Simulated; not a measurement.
An input for the program (YbRh):

The input run.py:

```python
import json

import ase.io
import numpy as np

import dft as az

atoms = ase.io.read("YbRh.xyz")
atoms.set_initial_magnetic_moments([-0.12, -0.22])

calculation = (
    az.Crystal.from_ase(atoms)
    .calculation()
    .kpoints(6, 6, 6)
    .functional("lda")
    .pseudopotentials(kind="all_electron", lapw=True, basis_error=0.001)
    .hubbard(projectors="ortho-atomic", double_counting="amf")
    .hubbard("Rh", "d", u_eff=2.0)
    .hubbard("Yb", "f", u_eff=4.0)
    .spin("collinear")
    .scf(extra_bands=6)
    .occupations(method="fermi_dirac", width=0.15)
    .band_structure(path=(((0.0, 0.0, 0.0), (0.0, 0.5, 0.0), (0.5, 0.5, 0.0), (0.0, 0.0, 0.0), (0.5, 0.5, 0.5),
        (0.0, 0.5, 0.0)), ((0.5, 0.5, 0.0), (0.5, 0.5, 0.5))), intervals=14)
    .forces()
    .stress()
    .band_table(publish=True)
    .basis("high")
)
outcome = calculation.run(threads=2, events_out="events.jsonl")

report = outcome.report
for line in open("events.jsonl"):
    event = json.loads(line)
    if event["event"] == "scf_iter":
        d = event["data"]
        print(f"SCF {d['iter']:3d}  HF = {d['harris_foulkes_ev']:.6f} eV  dr2 = {d['dr2_ev']:.2e} eV")
    elif event["event"] in ("relax_step", "md_step"):
        d = event["data"]
        print(f"{event['event']} {d['step']:3d}  E = {d['lagrangian_ev']:.6f} eV")
np.set_printoptions(precision=5, suppress=True, linewidth=110)
print("converged:", report["converged"], "after", report["n_iterations"], "iterations")
print(f"free energy {report['free_energy_ev']:.6f} eV, Fermi level {report['fermi_energy_ev']:.4f} eV")
for key in ("band_edges_ev", "magnetization_mub", "site_moments_mub", "site_moments_nc_mub", "forces_ev_ang",
                "stress_gpa"):
    if report.get(key) is not None:
        print(key, np.array(report[key]), sep="\n")
```

Contents of YbRh.xyz:

```xyz
2
Lattice="3.3207540000 0.0000000000 0.0000000000 0.0000000000 3.3207540000 0.0000000000 0.0000000000 0.0000000000 3.3207540000" Properties=species:S:1:pos:R:3 pbc="T T T"
Yb     1.6603770000      1.6603770000      1.6603770000
Rh     0.0000000000      0.0000000000      0.0000000000
```

Potentials or basis: all-electron LAPW, scalar-relativistic.

Launch:

```bash
$ python run.py
```

**Question.** Does this run start?

**Answer.** The run stopped without a result. It printed:

Output:

```text
Traceback (most recent call last):
  File "run.py", line 28, in <module>
  [frames inside libraries left out]
dft.errors.InputError: .basis: cutoff (an energy: a number in eV, or e.g. 30 * az.Ry) is a number, got 'high'
```

Cost: the LDA+U band structure behind this (2 atoms in its input) lasted 0.8 s of wall time on 2 threads of Arm Neoverse V1. The host was shared, so the time is rough. The program was a development build.
